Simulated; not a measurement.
# SbH₃ with SbH₃: structure and interaction energy, part 2 of 4

Gaussian basis.

## (5) r2SCAN-D4/def2-TZVPPD

The inputs:

ab/in.yaml

```yaml
crystal:
  periodic: [false, false, false]
  atoms:
    - {symbol: Sb, position_ang: [-0.217792, 0.539524, -2.246567]}
    - {symbol: H, position_ang: [-1.264310, -0.388834, -1.264450]}
    - {symbol: H, position_ang: [0.984641, -0.670111, -2.184559]}
    - {symbol: H, position_ang: [-0.889986, -0.136100, -3.667636]}
    - {symbol: Sb, position_ang: [0.636894, 0.277007, 1.696227]}
    - {symbol: H, position_ang: [-0.838253, 0.961495, 2.213352]}
    - {symbol: H, position_ang: [1.400271, 0.677539, 3.169415]}
    - {symbol: H, position_ang: [0.188436, -1.260622, 2.284120]}
basis:
  gaussian: {orbitals: "def2-TZVPPD.json"}
hamiltonian: {xc: r2scan, dispersion: d4}
```

a/in.yaml

```yaml
crystal:
  periodic: [false, false, false]
  atoms:
    - {symbol: Sb, position_ang: [-0.217792, 0.539524, -2.246567]}
    - {symbol: H, position_ang: [-1.264310, -0.388834, -1.264450]}
    - {symbol: H, position_ang: [0.984641, -0.670111, -2.184559]}
    - {symbol: H, position_ang: [-0.889986, -0.136100, -3.667636]}
basis:
  gaussian:
    orbitals: "def2-TZVPPD.json"
    ghost_atoms:
      - {symbol: Sb, position_ang: [0.636894, 0.277007, 1.696227]}
      - {symbol: H, position_ang: [-0.838253, 0.961495, 2.213352]}
      - {symbol: H, position_ang: [1.400271, 0.677539, 3.169415]}
      - {symbol: H, position_ang: [0.188436, -1.260622, 2.284120]}
hamiltonian: {xc: r2scan, dispersion: d4}
```

b/in.yaml

```yaml
crystal:
  periodic: [false, false, false]
  atoms:
    - {symbol: Sb, position_ang: [0.636894, 0.277007, 1.696227]}
    - {symbol: H, position_ang: [-0.838253, 0.961495, 2.213352]}
    - {symbol: H, position_ang: [1.400271, 0.677539, 3.169415]}
    - {symbol: H, position_ang: [0.188436, -1.260622, 2.284120]}
basis:
  gaussian:
    orbitals: "def2-TZVPPD.json"
    ghost_atoms:
      - {symbol: Sb, position_ang: [-0.217792, 0.539524, -2.246567]}
      - {symbol: H, position_ang: [-1.264310, -0.388834, -1.264450]}
      - {symbol: H, position_ang: [0.984641, -0.670111, -2.184559]}
      - {symbol: H, position_ang: [-0.889986, -0.136100, -3.667636]}
hamiltonian: {xc: r2scan, dispersion: d4}
```

Each run has its own folder and the same command.

Command:

```sh
dft run in.yaml --threads 4 --pin off --events-out ev --progress --plain --max-ram 9574MiB
```

Log of ab (excerpt; [...] marks lines left out):

```text
Functional definition: r2SCAN
  name "r2SCAN"
  cite "Furness, Kaplan, Ning, Perdew & Sun, J. Phys. Chem. Lett. 11, 8208 (2020) doi:10.1021/acs.jpclett.0c02405"
  cite "Furness, Kaplan, Ning, Perdew & Sun, J. Phys. Chem. Lett. 11, 9248 (2020) doi:10.1021/acs.jpclett.0c03077"
  parent r2scan
[...]
1180 factors; their error is unknown
[...]
mean field -13176.86270866 eV, -484.2407729449 hartree, gradient 3.2e-5 eV, S^2 0.000000; 0 other end points of the search recorded, 0 dependent functions left out
reference -13176.86272502 eV, -484.2407735462 hartree; 26, 26 occupied and 188, 188 virtual orbitals, 1180 factors
Total energy: -13176.89777472 eV, -484.2420615988 hartree
```

Log of a (excerpt; [...] marks lines left out):

```text
[... 5 set-up lines as earlier in the session ...]
[...]
1074 factors; their error is unknown
[...]
mean field -6588.41783454 eV, -242.1198896293 hartree, gradient 3.4e-5 eV, S^2 0.000000; 0 other end points of the search recorded, 0 dependent functions left out
reference -6588.41784734 eV, -242.1198900996 hartree; 13, 13 occupied and 201, 201 virtual orbitals, 1074 factors
Total energy: -6588.42676189 eV, -242.1202177035 hartree
```

Log of b (excerpt; [...] marks lines left out):

```text
[... 5 set-up lines as earlier in the session ...]
[...]
1074 factors; their error is unknown
[...]
mean field -6588.41710260 eV, -242.1198627311 hartree, gradient 4.5e-5 eV, S^2 0.000000; 0 other end points of the search recorded, 0 dependent functions left out
reference -6588.41711671 eV, -242.1198632496 hartree; 13, 13 occupied and 201, 201 virtual orbitals, 1074 factors
Total energy: -6588.42603018 eV, -242.1201908137 hartree
```

Wall times: 3.2 s (ab), 2 s (a), 2 s (b) on 4 threads of Arm Neoverse V2, shared host.

Interaction energy, ab − a − b: -4.34 kJ/mol.

## (6) PBE0-D4/def2-TZVPPD

ab/in.yaml, as its differences from that of step 5:

```diff
@@ -13,2 +13,3 @@
   gaussian: {orbitals: "def2-TZVPPD.json"}
-hamiltonian: {xc: r2scan, dispersion: d4}
+hamiltonian: {xc: pbe0, dispersion: d4}
+output: {orbitals: {seedname: orbitals}}
```

a/in.yaml, as its differences from that of step 5:

```diff
@@ -15,2 +15,2 @@
       - {symbol: H, position_ang: [0.188436, -1.260622, 2.284120]}
-hamiltonian: {xc: r2scan, dispersion: d4}
+hamiltonian: {xc: pbe0, dispersion: d4}
```

b/in.yaml, as its differences from that of step 5:

```diff
@@ -15,2 +15,2 @@
       - {symbol: H, position_ang: [-0.889986, -0.136100, -3.667636]}
-hamiltonian: {xc: r2scan, dispersion: d4}
+hamiltonian: {xc: pbe0, dispersion: d4}
```

The same command starts each run, in its folder.

Command:

```sh
dft run in.yaml --threads 4 --pin off --events-out ev --progress --plain --max-ram 9574MiB
```

Log of ab (excerpt; [...] marks lines left out):

```text
[... 5 set-up lines as earlier in the session ...]
[...]
1320 factors; their error is unknown
[...]
mean field -13171.99114493 eV, -484.0617462799 hartree, gradient 6.2e-5 eV, S^2 0.000000; 0 other end points of the search recorded, 0 dependent functions left out
reference -13171.99118426 eV, -484.0617477254 hartree; 26, 26 occupied and 188, 188 virtual orbitals, 1320 factors
Total energy: -13172.11732478 eV, -484.0663833039 hartree
```

Output in a (excerpt; [...] marks lines left out):

```text
[... 5 set-up lines as earlier in the session ...]
[...]
1144 factors; their error is unknown
[...]
mean field -6585.98611273 eV, -242.0305255010 hartree, gradient 6.8e-5 eV, S^2 0.000000; 0 other end points of the search recorded, 0 dependent functions left out
reference -6585.98614287 eV, -242.0305266086 hartree; 13, 13 occupied and 201, 201 virtual orbitals, 1144 factors
Total energy: -6586.02048435 eV, -242.0317886350 hartree
```

Log of b (excerpt; [...] marks lines left out):

```text
[... 5 set-up lines as earlier in the session ...]
[...]
1144 factors; their error is unknown
[...]
mean field -6585.98605149 eV, -242.0305232504 hartree, gradient 6.7e-5 eV, S^2 0.000000; 0 other end points of the search recorded, 0 dependent functions left out
reference -6585.98608450 eV, -242.0305244638 hartree; 13, 13 occupied and 201, 201 virtual orbitals, 1144 factors
Total energy: -6586.02042073 eV, -242.0317862970 hartree
```

They took 1.9 s (ab), 1.2 s (a), 1.2 s (b) on 4 threads of Arm Neoverse V2, shared host.

Interaction energy, ab − a − b: -7.37 kJ/mol.

Fields of ab:

The fields below are evaluated on a grid from the run's orbitals.

Frontier orbitals at PBE0-D4/def2-TZVPPD, with the share of their density that lies nearest to each atom:

```tsv
orbital	energy (eV)	lies on
HOMO-1	-7.68	Sb5 34 %; Sb1 27 %; H2, H3, H6 about 8 % each
HOMO	-7.40	Sb1 37 %; Sb5 25 %; H4 12 %
LUMO	-0.53	Sb5 24 %; Sb1 19 %; H4, H7 about 13 % each
```

ELF in a plane through or near 3 of the atoms.

Values, 10 rows by 14 columns:
```
0.00 0.00 0.00 0.00 0.00 0.00 0.00 0.00 0.00 0.00 0.00 0.00 0.00 0.00
0.00 0.00 0.00 0.00 0.00 0.01 0.01 0.00 0.04 0.23 0.03 0.00 0.00 0.00
0.00 0.00 0.01 0.10 0.06 0.44 0.50 0.01 0.82 0.99 0.80 0.00 0.00 0.00
0.00 0.00 0.51 0.76 0.33 0.64 0.88 0.02 0.91 1.00 0.75 0.03 0.01 0.00
0.00 0.02 0.85 0.94 0.22 0.73 0.64 0.06 0.38 0.39 0.35 0.88 0.64 0.00
0.00 0.00 0.36 0.50 0.21 0.58 0.54 0.04 0.51 0.37 0.54 1.00 0.97 0.00
0.00 0.00 0.01 0.19 0.93 0.87 0.26 0.12 0.91 0.51 0.48 0.98 0.83 0.00
0.00 0.00 0.00 0.44 0.99 0.99 0.17 0.02 0.55 0.25 0.04 0.17 0.02 0.00
0.00 0.00 0.00 0.05 0.78 0.72 0.03 0.00 0.03 0.01 0.00 0.00 0.00 0.00
0.00 0.00 0.00 0.00 0.00 0.00 0.00 0.00 0.00 0.00 0.00 0.00 0.00 0.00
```
The map spans 12.7 Å across and 8.1 Å up, centred on the molecule. Atoms in the plane (x, y in Å): H3 (2.0, 1.4), H4 (3.8, -0.3), Sb5 (-1.8, 0.3).

On the surface of density 0.002 e/bohr³ the electrostatic potential runs from -0.18 V near Sb1 to 1.17 V near Sb5.

## (7) B3LYP-D4/def2-TZVPPD

ab/in.yaml, as its differences from that of step 6:

```diff
@@ -13,3 +13,2 @@
   gaussian: {orbitals: "def2-TZVPPD.json"}
-hamiltonian: {xc: pbe0, dispersion: d4}
-output: {orbitals: {seedname: orbitals}}
+hamiltonian: {xc: {name: B3LYP}, dispersion: d4}
```

a/in.yaml, as its differences from that of step 6:

```diff
@@ -15,2 +15,2 @@
       - {symbol: H, position_ang: [0.188436, -1.260622, 2.284120]}
-hamiltonian: {xc: pbe0, dispersion: d4}
+hamiltonian: {xc: {name: B3LYP}, dispersion: d4}
```

b/in.yaml, as its differences from that of step 6:

```diff
@@ -15,2 +15,2 @@
       - {symbol: H, position_ang: [-0.889986, -0.136100, -3.667636]}
-hamiltonian: {xc: pbe0, dispersion: d4}
+hamiltonian: {xc: {name: B3LYP}, dispersion: d4}
```

The same command starts each run, in its folder.

Command:

```sh
dft run in.yaml --threads 4 --pin off --events-out ev --progress --plain --max-ram 9574MiB
```

Log of ab (excerpt; [...] marks lines left out):

```text
Functional definition: B3LYP
  name "B3LYP"
  cite "Stephens, Devlin, Chabalowski & Frisch, J. Phys. Chem. 98, 11623 (1994) doi:10.1021/j100096a001"
  cite "Becke, Phys. Rev. A 38, 3098 (1988) doi:10.1103/PhysRevA.38.3098"
  cite "Lee, Yang & Parr, Phys. Rev. B 37, 785 (1988) doi:10.1103/PhysRevB.37.785"
  cite "Vosko, Wilk & Nusair, Can. J. Phys. 58, 1200 (1980) doi:10.1139/p80-159"
[...]
1320 factors; their error is unknown
[...]
mean field -13176.74470920 eV, -484.2364365446 hartree, gradient 8.2e-5 eV, S^2 0.000000; 0 other end points of the search recorded, 0 dependent functions left out
reference -13176.74501373 eV, -484.2364477360 hartree; 26, 26 occupied and 188, 188 virtual orbitals, 1320 factors
Total energy: -13176.98306022 eV, -484.2451957833 hartree
```

Log of a (excerpt; [...] marks lines left out):

```text
[... 6 set-up lines as earlier in the session ...]
[...]
1144 factors; their error is unknown
[...]
mean field -6588.38660768 eV, -242.1187420632 hartree, gradient 7.2e-5 eV, S^2 0.000000; 0 other end points of the search recorded, 0 dependent functions left out
reference -6588.38683287 eV, -242.1187503388 hartree; 13, 13 occupied and 201, 201 virtual orbitals, 1144 factors
Total energy: -6588.45568096 eV, -242.1212804598 hartree
```

Output in b (excerpt; [...] marks lines left out):

```text
[... 6 set-up lines as earlier in the session ...]
[...]
1144 factors; their error is unknown
[...]
mean field -6588.38589676 eV, -242.1187159376 hartree, gradient 3.3e-5 eV, S^2 0.000000; 0 other end points of the search recorded, 0 dependent functions left out
reference -6588.38613799 eV, -242.1187248026 hartree; 13, 13 occupied and 201, 201 virtual orbitals, 1144 factors
Total energy: -6588.45497313 eV, -242.1212544473 hartree
```

Wall times: 2 s (ab), 1.4 s (a), 1.4 s (b) on 4 threads of Arm Neoverse V2, shared host.

E(ab) − E(a) − E(b) = -6.99 kJ/mol.

## (8) wB97X-V/def2-TZVPPD

The same edit goes into each in.yaml of step 7 (ab, a, b):

```diff
-hamiltonian: {xc: {name: B3LYP}, dispersion: d4}
+hamiltonian: {xc: {name: wB97X-V}}
```

The same command starts each run, in its folder.

Command:

```sh
dft run in.yaml --threads 4 --pin off --events-out ev --progress --plain --max-ram 9574MiB
```

Output in ab (excerpt; [...] marks lines left out):

```text
Functional definition: wB97X-V
  name "wB97X-V"
  cite "Mardirossian & Head-Gordon, Phys. Chem. Chem. Phys. 16, 9904 (2014) doi:10.1039/C3CP54374A"
  cite "Becke, J. Chem. Phys. 107, 8554 (1997) doi:10.1063/1.475007"
  cite "Vydrov & Van Voorhis, J. Chem. Phys. 133, 244103 (2010) doi:10.1063/1.3521275"
[...]
      + integral(e_c_pw_opposite_spin*poly(b97_u_opposite, cos0, cos1)) + vv10(b, c)
1294 factors; their error is unknown
376 factors; integrals over basis functions are off by at most 2.2e-5 eV
[...]
mean field -13170.84480252 eV, -484.0196189732 hartree, gradient 3.6e-5 eV, S^2 0.000000; 0 other end points of the search recorded, 0 dependent functions left out
reference -13170.84479988 eV, -484.0196188765 hartree; 26, 26 occupied and 188, 188 virtual orbitals, 1294 factors
Total energy: -13170.84479988 eV, -484.0196188765 hartree
```

Log of a (excerpt; [...] marks lines left out):

```text
[... 5 set-up lines as earlier in the session ...]
[...]
      + integral(e_c_pw_opposite_spin*poly(b97_u_opposite, cos0, cos1)) + vv10(b, c)
1131 factors; their error is unknown
336 factors; integrals over basis functions are off by at most 3.3e-5 eV
[...]
mean field -6585.39290828 eV, -242.0087256397 hartree, gradient 6.2e-5 eV, S^2 0.000000; 0 other end points of the search recorded, 0 dependent functions left out
reference -6585.39290629 eV, -242.0087255666 hartree; 13, 13 occupied and 201, 201 virtual orbitals, 1131 factors
Total energy: -6585.39290629 eV, -242.0087255666 hartree
```

b printed (excerpt; [...] marks lines left out):

```text
[... 5 set-up lines as earlier in the session ...]
[...]
      + integral(e_c_pw_opposite_spin*poly(b97_u_opposite, cos0, cos1)) + vv10(b, c)
1131 factors; their error is unknown
337 factors; integrals over basis functions are off by at most 3.0e-5 eV
[...]
mean field -6585.39443361 eV, -242.0087816945 hartree, gradient 3.4e-5 eV, S^2 0.000000; 0 other end points of the search recorded, 0 dependent functions left out
reference -6585.39443145 eV, -242.0087816150 hartree; 13, 13 occupied and 201, 201 virtual orbitals, 1131 factors
Total energy: -6585.39443145 eV, -242.0087816150 hartree
```

Wall times: 5.5 s (ab), 4 s (a), 4 s (b) on 4 threads of Arm Neoverse V2, shared host; peak memory 0.5 GiB.

Interaction energy, ab − a − b: -5.54 kJ/mol.

## (9) wB97M-V/def2-TZVPPD

The same edit goes into each in.yaml of step 8 (ab, a, b):

```diff
-hamiltonian: {xc: {name: wB97X-V}}
+hamiltonian: {xc: {name: wB97M-V}}
```

Each run has its own folder and the same command.

Command:

```sh
dft run in.yaml --threads 4 --pin off --events-out ev --progress --plain --max-ram 9574MiB
```

ab printed (excerpt; [...] marks lines left out):

```text
Functional definition: wB97M-V
  name "wB97M-V"
  cite "Mardirossian & Head-Gordon, J. Chem. Phys. 144, 214110 (2016) doi:10.1063/1.4952647"
[... 2 set-up lines as earlier in the session ...]
  # Of w^i u^j: cxij and so on, Table III.
[...]
  gx(w, u) = 1 - cx + cx01*u + cx10*w
[...]
      + integral(e_c_pw_mod_opposite_spin*gos(b97_w_opposite, b97_u_opposite)) + vv10(b, c)
1280 factors; their error is unknown
376 factors; integrals over basis functions are off by at most 2.2e-5 eV
[...]
mean field -13169.01062754 eV, -483.9522142862 hartree, gradient 4.3e-5 eV, S^2 0.000000; 0 other end points of the search recorded, 0 dependent functions left out
reference -13169.01069344 eV, -483.9522167079 hartree; 26, 26 occupied and 188, 188 virtual orbitals, 1280 factors
Total energy: -13169.01069344 eV, -483.9522167079 hartree
```

a printed (excerpt; [...] marks lines left out):

```text
[... 5 set-up lines as earlier in the session ...]
  # Of w^i u^j: cxij and so on, Table III.
[...]
  gx(w, u) = 1 - cx + cx01*u + cx10*w
[...]
      + integral(e_c_pw_mod_opposite_spin*gos(b97_w_opposite, b97_u_opposite)) + vv10(b, c)
1124 factors; their error is unknown
336 factors; integrals over basis functions are off by at most 3.3e-5 eV
[...]
mean field -6584.47421938 eV, -241.9749644454 hartree, gradient 4.8e-5 eV, S^2 0.000000; 0 other end points of the search recorded, 0 dependent functions left out
reference -6584.47427007 eV, -241.9749663083 hartree; 13, 13 occupied and 201, 201 virtual orbitals, 1124 factors
Total energy: -6584.47427007 eV, -241.9749663083 hartree
```

Log of b (excerpt; [...] marks lines left out):

```text
[... 5 set-up lines as earlier in the session ...]
  # Of w^i u^j: cxij and so on, Table III.
[...]
  gx(w, u) = 1 - cx + cx01*u + cx10*w
[...]
      + integral(e_c_pw_mod_opposite_spin*gos(b97_w_opposite, b97_u_opposite)) + vv10(b, c)
1124 factors; their error is unknown
337 factors; integrals over basis functions are off by at most 3.0e-5 eV
[...]
mean field -6584.47551514 eV, -241.9750120634 hartree, gradient 5.4e-5 eV, S^2 0.000000; 0 other end points of the search recorded, 0 dependent functions left out
reference -6584.47557051 eV, -241.9750140985 hartree; 13, 13 occupied and 201, 201 virtual orbitals, 1124 factors
Total energy: -6584.47557051 eV, -241.9750140985 hartree
```

They took 6.5 s (ab), 4.4 s (a), 4.5 s (b) on 4 threads of Arm Neoverse V2, shared host; peak memory 0.52 GiB.

E(ab) − E(a) − E(b) = -5.87 kJ/mol.

## (10) B2PLYP/def2-TZVPPD

Each input of step 9 (ab, a, b) changes in the same lines:

```diff
-hamiltonian: {xc: {name: wB97M-V}}
+hamiltonian: {xc: {name: B2PLYP}}
```

Each run has its own folder and the same command.

Command:

```sh
dft run in.yaml --threads 4 --pin off --events-out ev --progress --plain --max-ram 9574MiB
```

ab printed (excerpt; [...] marks lines left out):

```text
Functional definition: B2PLYP
  name "B2PLYP"
  cite "Grimme, J. Chem. Phys. 124, 034108 (2006) doi:10.1063/1.2148954"
[... 2 set-up lines as earlier in the session ...]
[...]
1529 factors; integrals over basis functions are off by at most 7.0e-4 eV
[...]
mean field -13153.71752110 eV, -483.3902029905 hartree, gradient 2.5e-6 eV, S^2 0.000000; 0 other end points of the search recorded, 0 dependent functions left out
8 core orbitals not correlated: weight in the atoms' cores, before any rotation towards them, 1.000 or more for the frozen orbitals, at most 0.000 for the correlated occupied ones
reference -13153.71771149 eV, -483.3902099873 hartree; 18, 18 occupied and 188, 188 virtual orbitals, 1529 factors
second order -24.11518788 eV of doubles, -0.00000000 eV of singles
Total energy: -13160.22881222 eV, -483.6294885257 hartree
```

Output in a (excerpt; [...] marks lines left out):

```text
[... 5 set-up lines as earlier in the session ...]
[...]
1379 factors; integrals over basis functions are off by at most 6.8e-4 eV
[...]
mean field -6576.87538074 eV, -241.6957122760 hartree, gradient 1.0e-6 eV, S^2 0.000000; 0 other end points of the search recorded, 0 dependent functions left out
4 core orbitals not correlated: weight in the atoms' cores, before any rotation towards them, 1.000 or more for the frozen orbitals, at most 0.000 for the correlated occupied ones
reference -6576.87552134 eV, -241.6957174428 hartree; 9, 9 occupied and 201, 201 virtual orbitals, 1379 factors
second order -11.98455802 eV of doubles, -0.00000000 eV of singles
Total energy: -6580.11135200 eV, -241.8146320264 hartree
```

Output in b (excerpt; [...] marks lines left out):

```text
[... 5 set-up lines as earlier in the session ...]
[...]
1379 factors; integrals over basis functions are off by at most 6.7e-4 eV
[...]
mean field -6576.87691503 eV, -241.6957686600 hartree, gradient 1.1e-6 eV, S^2 0.000000; 0 other end points of the search recorded, 0 dependent functions left out
4 core orbitals not correlated: weight in the atoms' cores, before any rotation towards them, 1.000 or more for the frozen orbitals, at most 0.000 for the correlated occupied ones
reference -6576.87706563 eV, -241.6957741946 hartree; 9, 9 occupied and 201, 201 virtual orbitals, 1379 factors
second order -11.98335248 eV of doubles, -0.00000000 eV of singles
Total energy: -6580.11257080 eV, -241.8146768165 hartree
```

Times: 3.9 s (ab), 2.7 s (a), 2.7 s (b) on 4 threads of Arm Neoverse V2, shared host; peak memory 0.54 GiB.

Interaction energy, ab − a − b: -0.47 kJ/mol.

## (11) BLYP-D4/def2-TZVPPD

Each input of step 10 (ab, a, b) changes in the same lines:

```diff
-hamiltonian: {xc: {name: B2PLYP}}
+hamiltonian: {xc: {name: BLYP}, dispersion: d4}
```

One command serves all of them, each in its own folder.

Command:

```sh
dft run in.yaml --threads 4 --pin off --events-out ev --progress --plain --max-ram 9574MiB
```

ab printed (excerpt; [...] marks lines left out):

```text
Functional definition: BLYP
  name "BLYP"
[... 2 set-up lines as earlier in the session ...]
[...]
1180 factors; their error is unknown
[...]
mean field -13168.82639488 eV, -483.9454438605 hartree, gradient 7.5e-5 eV, S^2 0.000000; 0 other end points of the search recorded, 0 dependent functions left out
reference -13168.82681001 eV, -483.9454591164 hartree; 26, 26 occupied and 188, 188 virtual orbitals, 1180 factors
Total energy: -13169.13646770 eV, -483.9568388269 hartree
```

a printed (excerpt; [...] marks lines left out):

```text
[... 4 set-up lines as earlier in the session ...]
[...]
1074 factors; their error is unknown
[...]
mean field -6584.43878458 eV, -241.9736622405 hartree, gradient 4.3e-5 eV, S^2 0.000000; 0 other end points of the search recorded, 0 dependent functions left out
reference -6584.43909144 eV, -241.9736735172 hartree; 13, 13 occupied and 201, 201 virtual orbitals, 1074 factors
Total energy: -6584.53525995 eV, -241.9772076450 hartree
```

b printed (excerpt; [...] marks lines left out):

```text
[... 4 set-up lines as earlier in the session ...]
[...]
1074 factors; their error is unknown
[...]
mean field -6584.43602928 eV, -241.9735609852 hartree, gradient 2.0e-5 eV, S^2 0.000000; 0 other end points of the search recorded, 0 dependent functions left out
reference -6584.43635901 eV, -241.9735731022 hartree; 13, 13 occupied and 201, 201 virtual orbitals, 1074 factors
Total energy: -6584.53250356 eV, -241.9771063494 hartree
```

They took 1.8 s (ab), 1.3 s (a), 1.2 s (b) on 4 threads of Arm Neoverse V2, shared host.

E(ab) − E(a) − E(b) = -6.63 kJ/mol.

(Part 2 of 4 ends here.)
